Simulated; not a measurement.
# Ga(H2S)F3 (F₃GaH₂S): single points with varied inputs

How do the results and run time of Ga(H2S)F3 (F₃GaH₂S) respond when the settings are drawn wide?

Computed with an electronic-structure code, Gaussian basis. Level: the settings change from run to run.

## 1. The relaxed structure

The geometry comes from an earlier relaxation with PBE-D4/def2-SVP; it is a stationary point, not always the lowest conformer.

7 atoms, charge 0, spin multiplicity 1.

Atoms are counted from 1 here; the program's logs count them from 0.

Bond lengths: Ga1–S2 2.546 Å, Ga1–F5 1.764 Å, Ga1–F6 1.770 Å, Ga1–F7 1.764 Å, S2–H3 1.366 Å, S2–H4 1.366 Å. Angles: S2–Ga1–F5 100.5°, S2–Ga1–F6 95.1°, S2–Ga1–F7 100.3°, F5–Ga1–F6 117.0°, F5–Ga1–F7 119.3°, F6–Ga1–F7 117.0°, Ga1–S2–H3 91.0°, Ga1–S2–H4 91.2°, H3–S2–H4 91.8°.

## 2. LC-wPBE/ANO-RCC-VTZP

This run has charge -1, multiplicity 2, atoms shaken by 0.03 Å.

Input file in.yaml:

```yaml
crystal:
  periodic: [false, false, false]
  atoms:
    - {symbol: Ga, position_ang: [0.166072, -0.234031, -0.963448]}
    - {symbol: S, position_ang: [0.166097, -0.220743, 1.561183]}
    - {symbol: H, position_ang: [0.490385, 1.115380, 1.622525]}
    - {symbol: H, position_ang: [-1.175961, 0.015018, 1.716504]}
    - {symbol: F, position_ang: [1.859279, -0.209219, -1.305069]}
    - {symbol: F, position_ang: [-0.777469, 1.309390, -1.159600]}
    - {symbol: F, position_ang: [-0.725493, -1.697844, -1.331377]}
basis:
  gaussian: {orbitals: ANO-RCC-VTZP}
total_charge: -1
magnetization: {spin_polarized: true, initial_magnetization: 1}
hamiltonian: {xc: {name: LC-wPBE}}
scf: {omitted_lower_state_checks: [starts]}
output: {forces: true}
```

Command:

```sh
$ dft run in.yaml --threads 4 --pin off --events-out ev --progress --plain --max-ram 3916MiB
```

What it wrote:

```text
Functional definition: LC-wPBE
  name "LC-wPBE"
  cite "Vydrov & Scuseria, J. Chem. Phys. 125, 234109 (2006) doi:10.1063/1.2409292"
  cite "Heyd & Scuseria, J. Chem. Phys. 120, 7274 (2004) doi:10.1063/1.1668634"
  cite "Ernzerhof & Perdew, J. Chem. Phys. 109, 3313 (1998) doi:10.1063/1.476928"
  cite "Perdew, Burke & Ernzerhof, Phys. Rev. Lett. 77, 3865 (1996) doi:10.1103/PhysRevLett.77.3865"
  parent pbe
  parameter omega = 0.4/bohr
  exchange = pbe_x_sr(omega) + exact_x_lr(omega)
  correlation = pbe_c
these checks for a lower state are left out or cut short: starts
1545 factors; their error is unknown
415 factors; integrals over basis functions are off by at most 2.6e-5 eV
mean field evaluation 1: about -71943.8585 eV, gradient 2.5e1 eV
mean field evaluation 2: about -71943.8024 eV, gradient 3.5e1 eV
mean field evaluation 4: about -71946.2509 eV, gradient 1.7e0 eV
mean field evaluation 8: about -71946.3480 eV, gradient 2.6e-1 eV
mean field evaluation 16: about -71946.3211 eV, gradient 6.9e-3 eV
mean field evaluation 32: about -71946.3211 eV, gradient 2.6e-4 eV
mean field -71946.32106333 eV, -2643.9785321096 hartree, gradient 1.2e-6 eV, S^2 0.751623; 0 other end points of the search recorded, 0 dependent functions left out
the calculation of the forces begins
reference -71946.32106334 eV, -2643.9785321099 hartree; 39, 38 occupied and 156, 157 virtual orbitals, 1545 factors
Total energy: -71946.32106334 eV, -2643.9785321099 hartree
Relativity: scalar
Atom 0 at     0.166072    -0.234031    -0.963448 Å, force    -1.400902     1.109402     1.382226 eV/Å
Atom 1 at     0.166097    -0.220743     1.561183 Å, force     0.116236     0.167512    -0.573651 eV/Å
Atom 2 at     0.490385     1.115380     1.622525 Å, force     0.034950    -0.120324     0.122645 eV/Å
Atom 3 at    -1.175961     0.015018     1.716504 Å, force    -0.142050    -0.033843     0.093156 eV/Å
Atom 4 at     1.859279    -0.209219    -1.305069 Å, force     0.753886     0.005839    -0.470699 eV/Å
Atom 5 at    -0.777469     1.309390    -1.159600 Å, force     0.656921    -0.987328    -0.237820 eV/Å
Atom 6 at    -0.725493    -1.697844    -1.331377 Å, force    -0.019041    -0.141258    -0.315858 eV/Å
Dipole moment:     0.390023    -0.495252    -0.854907 e Å
Checks for a lower state left out: starts
```

It took 31 s on 4 threads of Arm Neoverse V2, shared host; peak memory 1 GiB.

Largest force 2.259 eV/Å, ⟨S²⟩ 0.752.

## 3. revPBE0/ANO-RCC-VTZP

This run has charge +1, multiplicity 2, a point charge of 0.50 e beside it.

Input file in.yaml:

```yaml
crystal:
  periodic: [false, false, false]
  atoms:
    - {symbol: Ga, position_ang: [0.142338, -0.238161, -0.987198]}
    - {symbol: S, position_ang: [0.161545, -0.251091, 1.558578]}
    - {symbol: H, position_ang: [0.496090, 1.072674, 1.585713]}
    - {symbol: H, position_ang: [-1.171595, 0.041909, 1.598559]}
    - {symbol: F, position_ang: [1.874187, -0.205214, -1.320964]}
    - {symbol: F, position_ang: [-0.732091, 1.294234, -1.131415]}
    - {symbol: F, position_ang: [-0.770464, -1.714361, -1.303274]}
basis:
  gaussian: {orbitals: ANO-RCC-VTZP, point_charges: [{charge: 0.50, position_ang: [4.596, -0.771, 0.605]}]}
total_charge: 1
magnetization: {spin_polarized: true, initial_magnetization: 1}
hamiltonian: {xc: {name: revPBE0}}
scf: {omitted_lower_state_checks: [starts]}
```

The command is unchanged.

What it wrote:

```text
Functional definition: revPBE0
  name "revPBE0"
  cite "Zhang & Yang, Phys. Rev. Lett. 80, 890 (1998) doi:10.1103/PhysRevLett.80.890"
  cite "Adamo & Barone, J. Chem. Phys. 110, 6158 (1999) doi:10.1063/1.478522"
  cite "Perdew, Burke & Ernzerhof, Phys. Rev. Lett. 77, 3865 (1996) doi:10.1103/PhysRevLett.77.3865"
  parameter a = 0.25
  parameter kappa = 1.245
  parameter beta = 0.06672455060314922
  exchange = (1 - a)*pbe_x(kappa = kappa, mu = beta*pi^2/3) + a*exact_x
  correlation = pbe_c(beta = beta)
these checks for a lower state are left out or cut short: starts
1657 factors; their error is unknown
mean field evaluation 1: about -71918.9520 eV, gradient 7.4e1 eV
mean field evaluation 2: about -71617.9644 eV, gradient 2.4e2 eV
mean field evaluation 4: about -71926.0032 eV, gradient 4.7e1 eV
mean field evaluation 8: about -71936.0014 eV, gradient 3.8e0 eV
mean field evaluation 16: about -71936.4965 eV, gradient 2.5e-1 eV
mean field evaluation 32: about -71936.4967 eV, gradient 6.2e-5 eV
mean field -71936.49666496 eV, -2643.6174921286 hartree, gradient 1.1e-5 eV, S^2 0.762622; 0 other end points of the search recorded, 0 dependent functions left out
reference -71936.49673422 eV, -2643.6174946739 hartree; 38, 37 occupied and 157, 158 virtual orbitals, 1657 factors
Total energy: -71936.49673422 eV, -2643.6174946739 hartree
Relativity: scalar
Checks for a lower state left out: starts
```

Run time: 15 s. Hardware: 4 threads of Arm Neoverse V2, shared host; peak memory 0.96 GiB.

⟨S²⟩ 0.763.

## 4. B97M-V/cc-pVDZ

This run has charge +1, multiplicity 2, atoms shaken by 0.15 Å.

Input file in.yaml:

```yaml
crystal:
  periodic: [false, false, false]
  atoms:
    - {symbol: Ga, position_ang: [-0.009414, -0.458250, -1.002232]}
    - {symbol: S, position_ang: [0.111135, -0.224130, 1.431388]}
    - {symbol: H, position_ang: [0.715074, 1.192948, 1.705662]}
    - {symbol: H, position_ang: [-1.248166, 0.013500, 1.614754]}
    - {symbol: F, position_ang: [1.848990, -0.618059, -1.347732]}
    - {symbol: F, position_ang: [-0.724109, 1.131525, -1.171446]}
    - {symbol: F, position_ang: [-0.713343, -1.732013, -1.202861]}
basis:
  gaussian: {orbitals: cc-pVDZ}
total_charge: 1
magnetization: {spin_polarized: true, initial_magnetization: 1}
hamiltonian: {xc: {name: B97M-V}}
```

Launched as before.

What it wrote:

```text
Functional definition: B97M-V
  name "B97M-V"
  cite "Mardirossian & Head-Gordon, J. Chem. Phys. 142, 074111 (2015) doi:10.1063/1.4907719"
  cite "Becke, J. Chem. Phys. 107, 8554 (1997) doi:10.1063/1.475007"
  cite "Vydrov & Van Voorhis, J. Chem. Phys. 133, 244103 (2010) doi:10.1063/1.3521275"
  # Of w^i u^j: cxij and so on, Table III.
  parameter cx00 = 1.000
  parameter cx01 = 1.308
  parameter cx02 = 1.901
  parameter cx10 = 0.416
  parameter cx11 = 3.070
  parameter css00 = 1.000
  parameter css02 = -1.855
  parameter css10 = -5.668
  parameter css32 = -20.497
  parameter css42 = -20.364
  parameter cos00 = 1.000
  parameter cos01 = 1.573
  parameter cos03 = -6.298
  parameter cos10 = 2.535
  parameter cos32 = -6.427
  parameter b = 6.0
  parameter c = 0.01
  gx(w, u) = cx00 + cx01*u + cx02*u^2 + (cx10 + cx11*u)*w
  gss(w, u) = css00 + css02*u^2 + css10*w + (css32*w^3 + css42*w^4)*u^2
  gos(w, u) = cos00 + cos01*u + cos03*u^3 + cos10*w + cos32*w^3*u^2
  exchange = spin_sum(e_x_unif_s*gx(b97_w, b97_u_x))
  correlation = spin_sum(e_c_pw_mod_same_spin*gss(b97_w, b97_u_same))
      + integral(e_c_pw_mod_opposite_spin*gos(b97_w_opposite, b97_u_opposite)) + vv10(b, c)
1153 factors; their error is unknown
mean field evaluation 1: about -71352.1969 eV, gradient 7.0e1 eV
mean field evaluation 2: about -71007.1117 eV, gradient 2.1e2 eV
mean field evaluation 4: about -71369.3379 eV, gradient 9.1e0 eV
mean field evaluation 8: about -71367.2260 eV, gradient 2.2e1 eV
mean field evaluation 16: about -71370.1465 eV, gradient 6.0e-2 eV
mean field evaluation 32: about -71367.8108 eV, gradient 1.8e1 eV
mean field evaluation 64: about -71370.0876 eV, gradient 2.4e-1 eV
mean field -71370.10195129 eV, -2622.8028703173 hartree, gradient 9.2e-6 eV, S^2 0.754654; 8 other end points of the search recorded, 0 dependent functions left out
reference -71370.10201383 eV, -2622.8028726154 hartree; 38, 37 occupied and 59, 60 virtual orbitals, 1153 factors
Total energy: -71370.10201383 eV, -2622.8028726154 hartree
```

Wall time 33 s (4 threads of Arm Neoverse V2, shared host).

⟨S²⟩ 0.755.

## 5. SPW92/def2-mTZVPP

This run has atoms shaken by 0.03 Å, the search for lower states set to off.

Input file in.yaml:

```yaml
crystal:
  periodic: [false, false, false]
  atoms:
    - {symbol: Ga, position_ang: [0.116996, -0.224750, -1.015233]}
    - {symbol: S, position_ang: [0.212034, -0.242772, 1.575146]}
    - {symbol: H, position_ang: [0.478065, 1.097637, 1.635234]}
    - {symbol: H, position_ang: [-1.189897, 0.047731, 1.555906]}
    - {symbol: F, position_ang: [1.863379, -0.177255, -1.310822]}
    - {symbol: F, position_ang: [-0.752542, 1.273755, -1.148361]}
    - {symbol: F, position_ang: [-0.722083, -1.760625, -1.289665]}
basis:
  gaussian: {orbitals: def2-mTZVPP}
hamiltonian: {xc: {name: SPW92}}
scf: {lower_state_search: off}
```

Launched as before.

What it wrote:

```text
Functional definition: SPW92
  name "SPW92"
  cite "Dirac, Proc. Camb. Phil. Soc. 26, 376 (1930) doi:10.1017/S0305004100016108"
  cite "Slater, Phys. Rev. 81, 385 (1951) doi:10.1103/PhysRev.81.385"
  cite "Perdew & Wang, Phys. Rev. B 45, 13244 (1992) doi:10.1103/PhysRevB.45.13244"
  exchange = slater_x
  correlation = pw_c
these checks for a lower state are left out or cut short: stability, starts, cluster_reference, orbital_swaps, neighbouring_geometries, increment
1195 factors; their error is unknown
mean field evaluation 1: about -71225.0518 eV, gradient 7.6e1 eV
mean field evaluation 2: about -71178.7855 eV, gradient 2.0e2 eV
mean field evaluation 4: about -71232.3669 eV, gradient 1.0e1 eV
mean field evaluation 8: about -71232.5115 eV, gradient 4.9e-2 eV
mean field evaluation 16: about -71232.4860 eV, gradient 7.0e-5 eV
mean field -71232.48604515 eV, -2617.7455790462 hartree, gradient 5.4e-6 eV, S^2 0.000000; 0 other end points of the search recorded, 0 dependent functions left out
reference -71232.48607954 eV, -2617.7455803098 hartree; 38, 38 occupied and 107, 107 virtual orbitals, 1195 factors
Total energy: -71232.48607954 eV, -2617.7455803098 hartree
Checks for a lower state left out: stability, starts, cluster_reference, orbital_swaps, neighbouring_geometries, increment
```

It took 0.5 s on 4 threads of Arm Neoverse V2, shared host.

## 6. The runs in one table

```
               level  charge  multiplicity               geometry  functions  energy (eV)   time
LC-wPBE/ANO-RCC-VTZP      -1             2                 shaken        195   -71946.321   31 s
revPBE0/ANO-RCC-VTZP       1             2  relaxed, point charge        195   -71936.497   15 s
      B97M-V/cc-pVDZ       1             2                 shaken         97   -71370.102   33 s
   SPW92/def2-mTZVPP       0             1                 shaken        145   -71232.486  0.5 s
```

## 7. Summary of results

| quantity | value |
| --- | --- |
| runs | 4 |
| quickest | SPW92/def2-mTZVPP, 0.5 s |
| slowest | B97M-V/cc-pVDZ, 33 s |

In words: The runs differ in state or geometry as well as level, so their energies can't be set against each other. B97M-V/cc-pVDZ took 66 times as long as SPW92/def2-mTZVPP. The jobs differ in tasks and options as well as level.
